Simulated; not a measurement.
# SiGeC (triplet): PBE, BLYP, r2SCAN, PBE0, B3LYP over vertical spin and charge gaps and displaced geometries, cc-pVDZ, part 2 of 3

Gaussian basis; cc-pVDZ, all electrons in the functionals. The steps go on from the part before.

## Step 14: PBE0, charge 0, triplet

Input file in.yaml:

```yaml
crystal:
  periodic: [false, false, false]
  atoms:
    - {symbol: C, position_ang: [0.000000, 0.000000, -1.888667]}
    - {symbol: Si, position_ang: [0.000000, 0.000000, -0.197067]}
    - {symbol: Ge, position_ang: [0.000000, 0.000000, 2.085733]}
basis:
  gaussian: {orbitals: cc-pVDZ}
magnetization: {spin_polarized: true, initial_magnetization: 2}
hamiltonian: {xc: {name: PBE0}}
output: {forces: true, orbitals: {seedname: orbitals}}
```

On the command line:

```
> dft run in.yaml --threads 1 --pin off --events-out ev --progress --plain --max-ram 2393MiB
```

The program printed:

```text
Functional definition: PBE0
  name "PBE0"
  cite "Adamo & Barone, J. Chem. Phys. 110, 6158 (1999) doi:10.1063/1.478522"
  cite "Perdew, Burke & Ernzerhof, Phys. Rev. Lett. 77, 3865 (1996) doi:10.1103/PhysRevLett.77.3865"
  parent pbe
  parameter a = 0.25
  parameter kappa = 0.804
  parameter beta = 0.06672455060314922
  exchange = (1 - a)*pbe_x(kappa = kappa, mu = beta*pi^2/3) + a*exact_x
  correlation = pbe_c(beta = beta)
647 factors; integrals over basis functions are off by at most 9.3e-4 eV
mean field evaluation 1: about -65396.7224 eV, gradient 4.8e1 eV
mean field evaluation 2: about -65248.0635 eV, gradient 1.1e2 eV
mean field evaluation 4: about -65411.3391 eV, gradient 1.3e1 eV
mean field evaluation 8: about -65413.1089 eV, gradient 6.4e-1 eV
mean field evaluation 16: about -65413.2441 eV, gradient 1.5e-2 eV
mean field evaluation 32: about -65397.8921 eV, gradient 4.3e1 eV
mean field evaluation 64: about -65413.2330 eV, gradient 6.3e-1 eV
mean field evaluation 96: about -65412.2586 eV, gradient 7.2e-1 eV
mean field -65413.24411190 eV, -2403.8923824229 hartree, gradient 1.4e-5 eV, S^2 2.580963; 9 other end points of the search recorded, 0 dependent functions left out
the calculation of the forces begins
reference -65413.24413277 eV, -2403.8923831901 hartree; 27, 25 occupied and 32, 34 virtual orbitals, 647 factors
Total energy: -65413.24413277 eV, -2403.8923831901 hartree
Atom 0 at     0.000000     0.000000    -1.888667 Å, force    -0.000000    -0.000000    -0.522747 eV/Å
Atom 1 at     0.000000     0.000000    -0.197067 Å, force     0.000000     0.000000     0.426693 eV/Å
Atom 2 at     0.000000     0.000000     2.085733 Å, force    -0.000000    -0.000000     0.096054 eV/Å
Dipole moment:     0.000000     0.000000     0.440412 e Å
```

It took 14 s on 1 thread of Arm Neoverse V2, shared host.

From the report: ⟨S²⟩ of the determinant 2.581 (pure triplet: 2.00). The determinant of PBE0 (⟨S²⟩ 2.58) is far from a pure spin state, so its energy mixes those of several spin states; that is harmless only where they are near-degenerate.

## Step 15: PBE0, charge 0, singlet

in.yaml, as its differences from that of step 14:

```diff
@@ -8,3 +8,3 @@
   gaussian: {orbitals: cc-pVDZ}
-magnetization: {spin_polarized: true, initial_magnetization: 2}
+magnetization: {spin_polarized: true, initial_magnetization: 0}
 hamiltonian: {xc: {name: PBE0}}
```

Same command.

The program printed:

```text
Functional definition: PBE0
  name "PBE0"
  cite "Adamo & Barone, J. Chem. Phys. 110, 6158 (1999) doi:10.1063/1.478522"
  cite "Perdew, Burke & Ernzerhof, Phys. Rev. Lett. 77, 3865 (1996) doi:10.1103/PhysRevLett.77.3865"
  parent pbe
  parameter a = 0.25
  parameter kappa = 0.804
  parameter beta = 0.06672455060314922
  exchange = (1 - a)*pbe_x(kappa = kappa, mu = beta*pi^2/3) + a*exact_x
  correlation = pbe_c(beta = beta)
647 factors; integrals over basis functions are off by at most 9.3e-4 eV
mean field evaluation 1: about -65392.1396 eV, gradient 5.3e1 eV
mean field evaluation 2: about -65217.5523 eV, gradient 1.1e2 eV
mean field evaluation 4: about -65408.2508 eV, gradient 2.5e1 eV
mean field evaluation 8: about -65413.4052 eV, gradient 4.4e-1 eV
mean field evaluation 16: about -65413.4066 eV, gradient 2.9e-4 eV
mean field evaluation 32: about -65413.4077 eV, gradient 1.5e-1 eV
mean field evaluation 64: about -65411.0897 eV, gradient 1.5e1 eV
mean field evaluation 96: about -65413.7039 eV, gradient 5.7e-2 eV
mean field evaluation 128: about -65413.7040 eV, gradient 1.1e-5 eV
mean field -65413.70398751 eV, -2403.9092825401 hartree, gradient 1.1e-5 eV, S^2 1.010127; 7 other end points of the search recorded, 0 dependent functions left out
the calculation of the forces begins
reference -65413.70400750 eV, -2403.9092832744 hartree; 26, 26 occupied and 33, 33 virtual orbitals, 647 factors
Total energy: -65413.70400750 eV, -2403.9092832744 hartree
Atom 0 at     0.000000     0.000000    -1.888667 Å, force    -0.000000    -0.000000    -2.997722 eV/Å
Atom 1 at     0.000000     0.000000    -0.197067 Å, force     0.000000     0.000000     3.004740 eV/Å
Atom 2 at     0.000000     0.000000     2.085733 Å, force    -0.000000    -0.000000    -0.007018 eV/Å
Dipole moment:     0.000000     0.000000     0.829732 e Å
```

Wall time 21 s (1 thread of Arm Neoverse V2, shared host).

From the report: ⟨S²⟩ of the determinant 1.010 (pure singlet: 0.00). The determinant of PBE0 (⟨S²⟩ 1.01) is far from a pure spin state, so its energy mixes those of several spin states; that is harmless only where they are near-degenerate.

From charge 0, triplet: -10.6 kcal/mol.

## Step 16: PBE0, charge 0, quintet

in.yaml, as its differences from that of step 15:

```diff
@@ -8,3 +8,3 @@
   gaussian: {orbitals: cc-pVDZ}
-magnetization: {spin_polarized: true, initial_magnetization: 0}
+magnetization: {spin_polarized: true, initial_magnetization: 4}
 hamiltonian: {xc: {name: PBE0}}
```

The command is unchanged.

The program printed:

```text
Functional definition: PBE0
  name "PBE0"
  cite "Adamo & Barone, J. Chem. Phys. 110, 6158 (1999) doi:10.1063/1.478522"
  cite "Perdew, Burke & Ernzerhof, Phys. Rev. Lett. 77, 3865 (1996) doi:10.1103/PhysRevLett.77.3865"
  parent pbe
  parameter a = 0.25
  parameter kappa = 0.804
  parameter beta = 0.06672455060314922
  exchange = (1 - a)*pbe_x(kappa = kappa, mu = beta*pi^2/3) + a*exact_x
  correlation = pbe_c(beta = beta)
647 factors; integrals over basis functions are off by at most 9.3e-4 eV
mean field evaluation 1: about -65406.5608 eV, gradient 2.9e1 eV
mean field evaluation 2: about -65350.1778 eV, gradient 7.4e1 eV
mean field evaluation 4: about -65412.3013 eV, gradient 5.8e0 eV
mean field evaluation 8: about -65412.6953 eV, gradient 4.3e-1 eV
mean field evaluation 16: about -65412.7219 eV, gradient 2.0e-3 eV
mean field evaluation 32: about -65412.2332 eV, gradient 5.6e0 eV
mean field -65412.72190192 eV, -2403.8731915602 hartree, gradient 9.1e-6 eV, S^2 6.078979; 1 other end points of the search recorded, 0 dependent functions left out
the calculation of the forces begins
reference -65412.72192384 eV, -2403.8731923656 hartree; 28, 24 occupied and 31, 35 virtual orbitals, 647 factors
Total energy: -65412.72192384 eV, -2403.8731923656 hartree
Atom 0 at     0.000000     0.000000    -1.888667 Å, force    -0.000000    -0.000000    -1.800413 eV/Å
Atom 1 at     0.000000     0.000000    -0.197067 Å, force     0.000000     0.000000     1.356723 eV/Å
Atom 2 at     0.000000     0.000000     2.085733 Å, force    -0.000000    -0.000000     0.443690 eV/Å
Dipole moment:     0.000000     0.000000     0.150039 e Å
```

Run time: 5 s. Hardware: 1 thread of Arm Neoverse V2, shared host.

From the report: ⟨S²⟩ of the determinant 6.079 (pure quintet: 6.00).

From charge 0, triplet: +12.0 kcal/mol.

## Step 17: PBE0, charge 1, quartet

in.yaml, as its differences from that of step 16:

```diff
@@ -8,3 +8,4 @@
   gaussian: {orbitals: cc-pVDZ}
-magnetization: {spin_polarized: true, initial_magnetization: 4}
+total_charge: 1
+magnetization: {spin_polarized: true, initial_magnetization: 3}
 hamiltonian: {xc: {name: PBE0}}
```

The command is unchanged.

The program printed:

```text
Functional definition: PBE0
  name "PBE0"
  cite "Adamo & Barone, J. Chem. Phys. 110, 6158 (1999) doi:10.1063/1.478522"
  cite "Perdew, Burke & Ernzerhof, Phys. Rev. Lett. 77, 3865 (1996) doi:10.1103/PhysRevLett.77.3865"
  parent pbe
  parameter a = 0.25
  parameter kappa = 0.804
  parameter beta = 0.06672455060314922
  exchange = (1 - a)*pbe_x(kappa = kappa, mu = beta*pi^2/3) + a*exact_x
  correlation = pbe_c(beta = beta)
647 factors; integrals over basis functions are off by at most 9.3e-4 eV
mean field evaluation 1: about -65384.2860 eV, gradient 5.0e1 eV
mean field evaluation 2: about -65218.8149 eV, gradient 1.0e2 eV
mean field evaluation 4: about -65402.8553 eV, gradient 1.5e1 eV
mean field evaluation 8: about -65404.7558 eV, gradient 5.8e-1 eV
mean field evaluation 16: about -65404.8342 eV, gradient 1.9e-3 eV
mean field evaluation 32: about -65402.5657 eV, gradient 7.3e0 eV
mean field evaluation 64: about -65404.8342 eV, gradient 1.3e-3 eV
mean field evaluation 96: about -65404.4402 eV, gradient 1.2e0 eV
mean field -65404.83420947 eV, -2403.5833242090 hartree, gradient 1.4e-5 eV, S^2 4.117118; 6 other end points of the search recorded, 0 dependent functions left out
the calculation of the forces begins
reference -65404.83423225 eV, -2403.5833250462 hartree; 27, 24 occupied and 32, 35 virtual orbitals, 647 factors
Total energy: -65404.83423225 eV, -2403.5833250462 hartree
Atom 0 at     0.000000     0.000000    -1.888667 Å, force    -0.000000    -0.000000    -1.857428 eV/Å
Atom 1 at     0.000000     0.000000    -0.197067 Å, force     0.000000     0.000000     0.530232 eV/Å
Atom 2 at     0.000000     0.000000     2.085733 Å, force    -0.000000    -0.000000     1.327196 eV/Å
Dipole moment:     0.000000     0.000000    -0.196982 e Å
```

Run time: 11 s. Hardware: 1 thread of Arm Neoverse V2, shared host.

From the report: ⟨S²⟩ of the determinant 4.117 (pure quartet: 3.75).

From charge 0, triplet: +193.9 kcal/mol.

## Step 18: PBE0, displaced geometry v1

Input file in.yaml:

```yaml
crystal:
  periodic: [false, false, false]
  atoms:
    - {symbol: C, position_ang: [-0.015433, -0.009008, -1.867027]}
    - {symbol: Si, position_ang: [-0.016266, -0.025151, -0.186580]}
    - {symbol: Ge, position_ang: [0.031698, 0.034159, 2.053607]}
basis:
  gaussian: {orbitals: cc-pVDZ}
magnetization: {spin_polarized: true, initial_magnetization: 2}
hamiltonian: {xc: {name: PBE0}}
output: {forces: true, orbitals: {seedname: orbitals}}
```

Launched as before.

The program printed:

```text
Functional definition: PBE0
  name "PBE0"
  cite "Adamo & Barone, J. Chem. Phys. 110, 6158 (1999) doi:10.1063/1.478522"
  cite "Perdew, Burke & Ernzerhof, Phys. Rev. Lett. 77, 3865 (1996) doi:10.1103/PhysRevLett.77.3865"
  parent pbe
  parameter a = 0.25
  parameter kappa = 0.804
  parameter beta = 0.06672455060314922
  exchange = (1 - a)*pbe_x(kappa = kappa, mu = beta*pi^2/3) + a*exact_x
  correlation = pbe_c(beta = beta)
647 factors; integrals over basis functions are off by at most 9.4e-4 eV
mean field evaluation 1: about -65396.7219 eV, gradient 4.8e1 eV
mean field evaluation 2: about -65251.8715 eV, gradient 1.1e2 eV
mean field evaluation 4: about -65411.4029 eV, gradient 1.3e1 eV
mean field evaluation 8: about -65413.0886 eV, gradient 6.4e-1 eV
mean field evaluation 16: about -65413.2216 eV, gradient 2.1e-2 eV
mean field evaluation 32: about -65413.2216 eV, gradient 2.8e-5 eV
mean field evaluation 64: about -65413.2217 eV, gradient 6.3e-5 eV
mean field evaluation 96: about -65412.9153 eV, gradient 3.7e-1 eV
mean field evaluation 128: about -65411.6246 eV, gradient 1.5e1 eV
mean field evaluation 160: about -65413.2214 eV, gradient 9.9e-2 eV
mean field evaluation 192: about -65413.2217 eV, gradient 1.4e-4 eV
mean field evaluation 224: about -65411.0955 eV, gradient 6.2e0 eV
mean field evaluation 256: about -65413.2217 eV, gradient 8.1e-4 eV
mean field -65413.22169328 eV, -2403.8915585539 hartree, gradient 1.5e-10 eV, S^2 2.563130; 10 other end points of the search recorded, 0 dependent functions left out
the calculation of the forces begins
reference -65413.22171400 eV, -2403.8915593153 hartree; 27, 25 occupied and 32, 34 virtual orbitals, 647 factors
Total energy: -65413.22171400 eV, -2403.8915593153 hartree
Atom 0 at    -0.015433    -0.009008    -1.867027 Å, force     0.002730     0.012823    -0.947289 eV/Å
Atom 1 at    -0.016266    -0.025151    -0.186580 Å, force    -0.017692    -0.032021     0.327662 eV/Å
Atom 2 at     0.031698     0.034159     2.053607 Å, force     0.014962     0.019198     0.619627 eV/Å
Dipole moment:     0.003907     0.002861     0.406664 e Å
```

Wall time 2.2 min (1 thread of Arm Neoverse V2, shared host).

From the report: ⟨S²⟩ of the determinant 2.563 (pure triplet: 2.00). The determinant of PBE0 (⟨S²⟩ 2.56) is far from a pure spin state, so its energy mixes those of several spin states; that is harmless only where they are near-degenerate.

From charge 0, triplet: +0.5 kcal/mol.

## Step 19: PBE0, displaced geometry v2

Input file in.yaml:

```yaml
crystal:
  periodic: [false, false, false]
  atoms:
    - {symbol: C, position_ang: [0.084376, 0.005225, -1.893669]}
    - {symbol: Si, position_ang: [-0.080498, 0.013599, -0.190475]}
    - {symbol: Ge, position_ang: [-0.003878, -0.018825, 2.084144]}
basis:
  gaussian: {orbitals: cc-pVDZ}
magnetization: {spin_polarized: true, initial_magnetization: 2}
hamiltonian: {xc: {name: PBE0}}
output: {forces: true, orbitals: {seedname: orbitals}}
```

The command is unchanged.

The program printed:

```text
Functional definition: PBE0
  name "PBE0"
  cite "Adamo & Barone, J. Chem. Phys. 110, 6158 (1999) doi:10.1063/1.478522"
  cite "Perdew, Burke & Ernzerhof, Phys. Rev. Lett. 77, 3865 (1996) doi:10.1103/PhysRevLett.77.3865"
  parent pbe
  parameter a = 0.25
  parameter kappa = 0.804
  parameter beta = 0.06672455060314922
  exchange = (1 - a)*pbe_x(kappa = kappa, mu = beta*pi^2/3) + a*exact_x
  correlation = pbe_c(beta = beta)
647 factors; integrals over basis functions are off by at most 8.8e-4 eV
mean field evaluation 1: about -65397.2133 eV, gradient 4.7e1 eV
mean field evaluation 2: about -65253.0297 eV, gradient 1.1e2 eV
mean field evaluation 4: about -65411.2260 eV, gradient 1.4e1 eV
mean field evaluation 8: about -65413.1073 eV, gradient 6.5e-1 eV
mean field evaluation 16: about -65413.2504 eV, gradient 2.4e-2 eV
mean field evaluation 32: about -65413.2505 eV, gradient 1.8e-5 eV
mean field evaluation 64: about -65413.2514 eV, gradient 1.2e-2 eV
mean field evaluation 96: about -65413.0765 eV, gradient 7.2e-3 eV
mean field evaluation 128: about -65413.2048 eV, gradient 4.5e-1 eV
mean field evaluation 160: about -65413.2505 eV, gradient 4.1e-3 eV
mean field evaluation 192: about -65411.2000 eV, gradient 6.4e0 eV
mean field -65413.25139349 eV, -2403.8926500163 hartree, gradient 2.3e-6 eV, S^2 2.604090; 11 other end points of the search recorded, 0 dependent functions left out
the calculation of the forces begins
reference -65413.25141417 eV, -2403.8926507764 hartree; 27, 25 occupied and 32, 34 virtual orbitals, 647 factors
Total energy: -65413.25141417 eV, -2403.8926507764 hartree
Atom 0 at     0.084376     0.005225    -1.893669 Å, force     0.027808    -0.003684    -0.043095 eV/Å
Atom 1 at    -0.080498     0.013599    -0.190475 Å, force    -0.050769     0.008512    -0.113148 eV/Å
Atom 2 at    -0.003878    -0.018825     2.084144 Å, force     0.022961    -0.004827     0.156243 eV/Å
Dipole moment:    -0.007817    -0.002826     0.427100 e Å
```

Run time: 47 s. Hardware: 1 thread of Arm Neoverse V2, shared host.

From the report: ⟨S²⟩ of the determinant 2.604 (pure triplet: 2.00). The determinant of PBE0 (⟨S²⟩ 2.60) is far from a pure spin state, so its energy mixes those of several spin states; that is harmless only where they are near-degenerate.

From charge 0, triplet: -0.2 kcal/mol.

## Step 20: B3LYP, charge 0, triplet

Input file in.yaml:

```yaml
crystal:
  periodic: [false, false, false]
  atoms:
    - {symbol: C, position_ang: [0.000000, 0.000000, -1.888667]}
    - {symbol: Si, position_ang: [0.000000, 0.000000, -0.197067]}
    - {symbol: Ge, position_ang: [0.000000, 0.000000, 2.085733]}
basis:
  gaussian: {orbitals: cc-pVDZ}
magnetization: {spin_polarized: true, initial_magnetization: 2}
hamiltonian: {xc: {name: B3LYP}}
```

Same command.

The program printed (excerpt; [...] marks lines left out):

```text
Functional definition: B3LYP
  name "B3LYP"
  cite "Stephens, Devlin, Chabalowski & Frisch, J. Phys. Chem. 98, 11623 (1994) doi:10.1021/j100096a001"
  cite "Becke, Phys. Rev. A 38, 3098 (1988) doi:10.1103/PhysRevA.38.3098"
  cite "Lee, Yang & Parr, Phys. Rev. B 37, 785 (1988) doi:10.1103/PhysRevB.37.785"
  cite "Vosko, Wilk & Nusair, Can. J. Phys. 58, 1200 (1980) doi:10.1139/p80-159"
[...]
647 factors; integrals over basis functions are off by at most 9.3e-4 eV
[...]
mean field -65426.71865253 eV, -2404.3875626578 hartree, gradient 2.2e-6 eV, S^2 2.428634; 12 other end points of the search recorded, 0 dependent functions left out
reference -65426.71884557 eV, -2404.3875697519 hartree; 27, 25 occupied and 32, 34 virtual orbitals, 647 factors
Total energy: -65426.71884557 eV, -2404.3875697519 hartree
```

Wall time 18 s (1 thread of Arm Neoverse V2, shared host).

From the report: ⟨S²⟩ of the determinant 2.429 (pure triplet: 2.00).

## Step 21: B3LYP, charge 0, singlet

in.yaml, as its differences from that of step 20:

```diff
@@ -8,3 +8,3 @@
   gaussian: {orbitals: cc-pVDZ}
-magnetization: {spin_polarized: true, initial_magnetization: 2}
+magnetization: {spin_polarized: true, initial_magnetization: 0}
 hamiltonian: {xc: {name: B3LYP}}
```

Same command.

The program printed (excerpt; [...] marks lines left out):

```text
Functional definition: B3LYP
  name "B3LYP"
  cite "Stephens, Devlin, Chabalowski & Frisch, J. Phys. Chem. 98, 11623 (1994) doi:10.1021/j100096a001"
  cite "Becke, Phys. Rev. A 38, 3098 (1988) doi:10.1103/PhysRevA.38.3098"
  cite "Lee, Yang & Parr, Phys. Rev. B 37, 785 (1988) doi:10.1103/PhysRevB.37.785"
  cite "Vosko, Wilk & Nusair, Can. J. Phys. 58, 1200 (1980) doi:10.1139/p80-159"
[...]
647 factors; integrals over basis functions are off by at most 9.3e-4 eV
[...]
mean field -65427.28766721 eV, -2404.4084735614 hartree, gradient 6.9e-6 eV, S^2 0.761611; 8 other end points of the search recorded, 0 dependent functions left out
reference -65427.28785603 eV, -2404.4084805007 hartree; 26, 26 occupied and 33, 33 virtual orbitals, 647 factors
Total energy: -65427.28785603 eV, -2404.4084805007 hartree
```

Run time: 12 s. Hardware: 1 thread of Arm Neoverse V2, shared host.

From the report: ⟨S²⟩ of the determinant 0.762 (pure singlet: 0.00). The determinant of B3LYP (⟨S²⟩ 0.76) is far from a pure spin state, so its energy mixes those of several spin states; that is harmless only where they are near-degenerate.

From charge 0, triplet: -13.1 kcal/mol.

## Step 22: B3LYP, charge 0, quintet

in.yaml, as its differences from that of step 21:

```diff
@@ -8,3 +8,3 @@
   gaussian: {orbitals: cc-pVDZ}
-magnetization: {spin_polarized: true, initial_magnetization: 0}
+magnetization: {spin_polarized: true, initial_magnetization: 4}
 hamiltonian: {xc: {name: B3LYP}}
```

The command is unchanged.

The program printed (excerpt; [...] marks lines left out):

```text
Functional definition: B3LYP
  name "B3LYP"
  cite "Stephens, Devlin, Chabalowski & Frisch, J. Phys. Chem. 98, 11623 (1994) doi:10.1021/j100096a001"
  cite "Becke, Phys. Rev. A 38, 3098 (1988) doi:10.1103/PhysRevA.38.3098"
  cite "Lee, Yang & Parr, Phys. Rev. B 37, 785 (1988) doi:10.1103/PhysRevB.37.785"
  cite "Vosko, Wilk & Nusair, Can. J. Phys. 58, 1200 (1980) doi:10.1139/p80-159"
[...]
647 factors; integrals over basis functions are off by at most 9.3e-4 eV
[...]
mean field -65426.07855901 eV, -2404.3640396548 hartree, gradient 1.2e-6 eV, S^2 6.056412; 2 other end points of the search recorded, 0 dependent functions left out
reference -65426.07875351 eV, -2404.3640468026 hartree; 28, 24 occupied and 31, 35 virtual orbitals, 647 factors
Total energy: -65426.07875351 eV, -2404.3640468026 hartree
```

Run time: 4.5 s. Hardware: 1 thread of Arm Neoverse V2, shared host.

From the report: ⟨S²⟩ of the determinant 6.056 (pure quintet: 6.00).

From charge 0, triplet: +14.8 kcal/mol.

## Step 23: B3LYP, charge 1, quartet

in.yaml, as its differences from that of step 22:

```diff
@@ -8,3 +8,4 @@
   gaussian: {orbitals: cc-pVDZ}
-magnetization: {spin_polarized: true, initial_magnetization: 4}
+total_charge: 1
+magnetization: {spin_polarized: true, initial_magnetization: 3}
 hamiltonian: {xc: {name: B3LYP}}
```

Launched as before.

The program printed (excerpt; [...] marks lines left out):

```text
Functional definition: B3LYP
  name "B3LYP"
  cite "Stephens, Devlin, Chabalowski & Frisch, J. Phys. Chem. 98, 11623 (1994) doi:10.1021/j100096a001"
  cite "Becke, Phys. Rev. A 38, 3098 (1988) doi:10.1103/PhysRevA.38.3098"
  cite "Lee, Yang & Parr, Phys. Rev. B 37, 785 (1988) doi:10.1103/PhysRevB.37.785"
  cite "Vosko, Wilk & Nusair, Can. J. Phys. 58, 1200 (1980) doi:10.1139/p80-159"
[...]
647 factors; integrals over basis functions are off by at most 9.3e-4 eV
[...]
mean field -65418.27716773 eV, -2404.0773438131 hartree, gradient 2.1e-5 eV, S^2 4.007084; 9 other end points of the search recorded, 0 dependent functions left out
reference -65418.27736745 eV, -2404.0773511528 hartree; 27, 24 occupied and 32, 35 virtual orbitals, 647 factors
Total energy: -65418.27736745 eV, -2404.0773511528 hartree
```

Wall time 16 s (1 thread of Arm Neoverse V2, shared host).

From the report: ⟨S²⟩ of the determinant 4.007 (pure quartet: 3.75).

From charge 0, triplet: +194.7 kcal/mol.

## Step 24: B3LYP, displaced geometry v1

Input file in.yaml:

```yaml
crystal:
  periodic: [false, false, false]
  atoms:
    - {symbol: C, position_ang: [-0.015433, -0.009008, -1.867027]}
    - {symbol: Si, position_ang: [-0.016266, -0.025151, -0.186580]}
    - {symbol: Ge, position_ang: [0.031698, 0.034159, 2.053607]}
basis:
  gaussian: {orbitals: cc-pVDZ}
magnetization: {spin_polarized: true, initial_magnetization: 2}
hamiltonian: {xc: {name: B3LYP}}
```

Same command.

The program printed (excerpt; [...] marks lines left out):

```text
Functional definition: B3LYP
  name "B3LYP"
  cite "Stephens, Devlin, Chabalowski & Frisch, J. Phys. Chem. 98, 11623 (1994) doi:10.1021/j100096a001"
  cite "Becke, Phys. Rev. A 38, 3098 (1988) doi:10.1103/PhysRevA.38.3098"
  cite "Lee, Yang & Parr, Phys. Rev. B 37, 785 (1988) doi:10.1103/PhysRevB.37.785"
  cite "Vosko, Wilk & Nusair, Can. J. Phys. 58, 1200 (1980) doi:10.1139/p80-159"
[...]
647 factors; integrals over basis functions are off by at most 9.4e-4 eV
[...]
mean field -65426.68780510 eV, -2404.3864290356 hartree, gradient 7.1e-6 eV, S^2 2.411427; 10 other end points of the search recorded, 0 dependent functions left out
reference -65426.68799723 eV, -2404.3864360963 hartree; 27, 25 occupied and 32, 34 virtual orbitals, 647 factors
Total energy: -65426.68799723 eV, -2404.3864360963 hartree
```

Run time: 30 s. Hardware: 1 thread of Arm Neoverse V2, shared host.

From the report: ⟨S²⟩ of the determinant 2.411 (pure triplet: 2.00).

From charge 0, triplet: +0.7 kcal/mol.

(Continued in part 3 of 3.)
